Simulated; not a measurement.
**Cs: stress in a strained cell**

Cs is deformed so: zz strain of +1 %. What stress and forces result, by LAPW, PAW and all-electron datasets made for the crystal?

Computed with an electronic-structure code (DFT LDA, scalar-relativistic, unless a step's input says otherwise).

## 1. The system as given

Symmetry: Im-3m, No. 229, cubic system. The conventional cell has a = 6.045 Å, b = 6.045 Å, c = 6.045 Å, α = 90.00°, β = 90.00°, γ = 90.00°.

As a file:

```xyz
1
Lattice="-3.0225 3.0225 3.0225 3.0225 -3.0225 3.0225 3.0225 3.0225 -3.0225" Properties=species:S:1:pos:R:3 pbc="T T T"
Cs    0.0000    0.0000    0.0000
```

## 2. The deformed structure

Space group Im-3m before, I4/mmm after.

## 3. All-electron LAPW

Contents of input.yaml:

```yaml
crystal:
  lattice:
    - [-3.0225, 3.0225, 3.052725]
    - [3.0225, -3.0225, 3.052725]
    - [3.0225, 3.0225, -3.052725]
  atoms:
    - { symbol: Cs, position: [0.0, 0.0, 0.0] }
kpoints:
  mp_grid: { grid: [9, 9, 9] }
  band_path:
    path:
      - [0.0, 0.0, 0.0]
      - [0.0, 0.0, 0.5]
      - [0.25, 0.25, 0.25]
      - [0.0, 0.5, 0.0]
      - [0.0, 0.0, 0.0]
      - [0.5, 0.5, -0.5]
      - [0.4950740124, 0.5049259876, -0.4950740124]
      - [-0.4950740124, 0.4950740124, 0.4950740124]
      - [0.0, 0.0, 0.0]
    npoints: 5
scf:
  occupations: { method: fermi_dirac, width: 0.05 }
hamiltonian:
  xc: lda
  pseudopotentials: { kind: all_electron, lapw: { basis_error: 0.001 } }
output:
  forces: true
  stress: true
  eigenvalues: true
```

Launch:

```
dft run input.yaml --threads 1 --pin off --max-ram 3072MiB --backend cpu --events-out ev --progress --plain --runs-dir out
```

What it wrote, shortened:

```text
LAPW: plane waves up to 3.477 Å⁻¹, error target 1.0e-3 eV per atom; small_component_spin mean_spin; Cs in spheres of 2.626 Å, 19 of its electrons in bands, Dirac shells []
[...]
Pseudopotentials: kind: all_electron
Pseudopotential: Cs, LAPW, valence charge 19, Koelling and Harmon's equation, gaussian nucleus
Functional definition: SPW92
[...]
Crystal: 1 atoms, lattice volume = 111.553 Å³
Basis set: ecut = 46.0579863136292 eV, 79 PW (Γ), exchange–correlation at level 2
Bands: 14, of which v1, the nominal top of the filled ones, is band 10 counted from 1 (9 counted from 0)
Symmetry: 16 space group operations
Space group: I4/mmm (ITA 139), of the structure as read, at distance tolerance 4.8e-5 Å
k-points: 75 of 729
[...]
SCF iter   1: F=—  HF=-211719.823617 eV  |F-HF|=—  |Δ(HF+E_count)|=         —  Δρ=7.54e-4  dr2=1.65e-3  ethr=8.67e-6  ⟨swp⟩=5.3  Hψ=7606  notcnv=0
[...]
SCF iter   7: F=-211719.822876 eV  HF=-211719.822876 eV  |F-HF|=2.63e-8  |Δ(HF+E_count)|=   5.72e-7  Δρ=4.26e-6  dr2=4.21e-8  ethr=6.51e-9  ⟨swp⟩=2.8  Hψ=3497  notcnv=0
[...]
NSCF: frozen V_eff on 41 k-points
SCF converged after 7 iterations
Free energy (F): -211719.822876 eV
[...]
E sigma→0 (E₀):  -211719.817889 eV
Entropy (-TS):   -0.009975 eV (-9.975 meV/atom)
Fermi energy:    3.248872 eV
[...]
--- Forces (eV/Å), atoms counted from 1 ---
  atom   1  Cs    -0.00000000     0.00000000    -0.00000000
[...]
--- Stress (GPa, compression-positive) ---
       -0.292813       0.000000       0.000000
        0.000000      -0.292813       0.000000
        0.000000       0.000000      -0.292149
  P = ⅓ Tr σ = -0.2926 GPa (-2.926 kbar)
--- Band table (eV; the first three rows and the last of 75) ---
  k-point 0: bands = ["-67.9506", "-67.9506", "-67.9506", "-67.9506", "-67.9506", "-20.6317", "-7.2938", "-7.2937", "-7.2937", "1.5297", "5.6845", "5.6845", "5.7260", "6.5855"]
[...]
```

It took 4.5 s on 1 thread of Arm Neoverse V1, shared host; peak memory 0.22 GiB.

In short: pressure -0.29 GPa; no gap.

## 4. PAW with frozen cores

Contents of input.yaml:

```yaml
crystal:
  lattice:
    - [-3.0225, 3.0225, 3.052725]
    - [3.0225, -3.0225, 3.052725]
    - [3.0225, 3.0225, -3.052725]
  atoms:
    - { symbol: Cs, position: [0.0, 0.0, 0.0] }
kpoints:
  mp_grid: { grid: [9, 9, 9] }
scf:
  occupations: { method: fermi_dirac, width: 0.05 }
hamiltonian:
  xc: lda
  pseudopotentials: { kind: paw }
output:
  forces: true
  stress: true
  eigenvalues: true
  efg: { contact_densities: true }
```

Launch:

```
dft run input.yaml --threads 1 --pin off --max-ram 3072MiB --backend cpu --events-out ev --progress --plain --runs-dir out
```

What it wrote, shortened:

```text
Cs: output.efg is read without spin–orbit coupling, which moves field gradients at and beside such atoms by some per cent and up to a factor of two; PAW files take it under magnetization.noncollinear and magnetization.spin_orbit
[...]
Pseudopotentials: kind: paw
Pseudopotential: Cs, paw, valence charge 9, recommended cutoff 420 eV (normal)
[... 1 set-up line as earlier in the session ...]
[...]
Crystal: 1 atoms, lattice volume = 111.553 Å³
Basis set: ecut = 420 eV, 2179 PW (Γ)
Bands: 9, of which v1, the nominal top of the filled ones, is band 5 counted from 1 (4 counted from 0)
[... 2 set-up lines as earlier in the session ...]
k-points: 75 of 729
[...]
SCF iter   1: F=—  HF=-5504.857647 eV  |F-HF|=—  |Δ(HF+E_count)|=         —  Δρ=1.84e-3  dr2=2.51e-3  ethr=1.77e-3  ⟨swp⟩=6.0  Hψ=5692  notcnv=0
[...]
SCF converged after 6 iterations
Free energy (F): -5504.856863 eV
[...]
E sigma→0 (E₀):  -5504.851877 eV
Entropy (-TS):   -0.009973 eV (-9.973 meV/atom)
Fermi energy:    2.126081 eV
[...]
--- Forces (eV/Å), atoms counted from 1 ---
  atom   1  Cs     0.00000000     0.00000000    -0.00000000
[...]
--- Stress (GPa, compression-positive) ---
       -0.293424       0.000000       0.000000
        0.000000      -0.293424       0.000000
        0.000000       0.000000      -0.292742
  P = ⅓ Tr σ = -0.2932 GPa (-2.932 kbar)
--- PAW observables at the nuclei: V_zz in 10²¹ V/m², potentials from the cell's mean, atoms counted from 1 ---
  atom   1  Cs V_zz =    -0.003702   η = 0.0000   by run symmetry: allowed
            electrostatic potential = -9367.864094 V   contact ρ = 1893272.807520 e/Å³
--- Band table (eV; the first three rows and the last of 75) ---
  k-point 0: bands = ["-21.7564", "-8.4158", "-8.4157", "-8.4157", "0.4069", "4.5621", "4.5621", "4.6037", "5.4634"]
[...]
```

It took 5.5 s on 1 thread of Arm Neoverse V1, shared host; peak memory 0.41 GiB.

This run gives: pressure -0.29 GPa; no gap.

## 5. Datasets made for this crystal

Changes to input.yaml since step 4:

```diff
@@ -13,3 +13,3 @@
   xc: lda
-  pseudopotentials: { kind: paw }
+  pseudopotentials: { kind: all_electron, datasets: crystal }
 output:
```

Launch:

```
dft run input.yaml --threads 1 --pin off --max-ram 3072MiB --backend cpu --events-out ev --progress --plain --runs-dir out
```

What it wrote, shortened:

```text
[...]
Cs: output.efg is read without spin–orbit coupling, which moves field gradients at and beside such atoms by some per cent and up to a factor of two; PAW files take it under magnetization.noncollinear and magnetization.spin_orbit
[...]
[... 1 set-up line as earlier in the session ...]
Pseudopotential: Cs, paw, valence charge 9, recommended cutoff 160 eV (normal), Koelling and Harmon's equation, gaussian nucleus
[... 1 set-up line as earlier in the session ...]
[...]
Crystal: 1 atoms, lattice volume = 111.553 Å³
Basis set: ecut = 160 eV, 531 PW (Γ)
Bands: 9, of which v1, the nominal top of the filled ones, is band 5 counted from 1 (4 counted from 0)
[... 2 set-up lines as earlier in the session ...]
k-points: 75 of 729
[...]
In the spheres:  the bands' charges fall short by 1.1e-6 e at most (sound up to 1e-3)
Fermi energy:    3.248853 eV
[...]
  The terms above E_closure are by the made datasets' own strengths, without shells solved beside the bands.
--- Forces (eV/Å), atoms counted from 1 ---
  atom   1  Cs     0.00000000     0.00000000     0.00000000
[...]
--- Stress (GPa, compression-positive) ---
       -0.293317       0.000000      -0.000000
        0.000000      -0.293317      -0.000000
       -0.000000      -0.000000      -0.292638
  P = ⅓ Tr σ = -0.2931 GPa (-2.931 kbar)
--- PAW observables at the nuclei: V_zz in 10²¹ V/m², potentials from the cell's mean, atoms counted from 1 ---
  atom   1  Cs V_zz =    -0.003460   η = 0.0000   by run symmetry: allowed
            electrostatic potential = -9362.910386 V   contact ρ = 1892927.862242 e/Å³
--- Band table (eV; the first three rows and the last of 75) ---
  k-point 0: bands = ["-20.6315", "-7.2937", "-7.2936", "-7.2936", "1.5297", "5.6842", "5.6842"]
[...]
```

Wall time 6 s (1 thread of Arm Neoverse V1, shared host); peak memory 0.34 GiB.

Result: pressure -0.29 GPa; no gap.

## 6. Stress and forces compared

Stress (GPa, compression positive):

```
          method     xx     yy     zz    yz    xz    xy
            LAPW  -0.29  -0.29  -0.29  0.00  0.00  0.00
             PAW  -0.29  -0.29  -0.29  0.00  0.00  0.00
crystal datasets  -0.29  -0.29  -0.29  0.00  0.00  0.00
```

| method | pressure (GPa) | SCF cycles, all passes |
| --- | --- | --- |
| LAPW | -0.29 | 7 |
| PAW | -0.29 | 6 |
| crystal datasets | -0.29 | 8 |

## 7. Results

```
                                 quantity                                              value
                                 pressure  LAPW -0.29, PAW -0.29, crystal datasets -0.29 GPa
largest shear or deviatoric stress (LAPW)                                           0.00 GPa
```

In words: The largest part of the stress beyond the pressure is 0.00 GPa in size, in the zz component. No run of the undeformed cell stands beside it, so the pressure holds what the given cell had before the change. PAW: stress within 0.01 GPa of LAPW. Crystal datasets: stress within 0.01 GPa of LAPW. Spin-orbit coupling is left out, though the cell holds Cs; in elements this heavy it can shift bands and gaps by tenths of an eV.
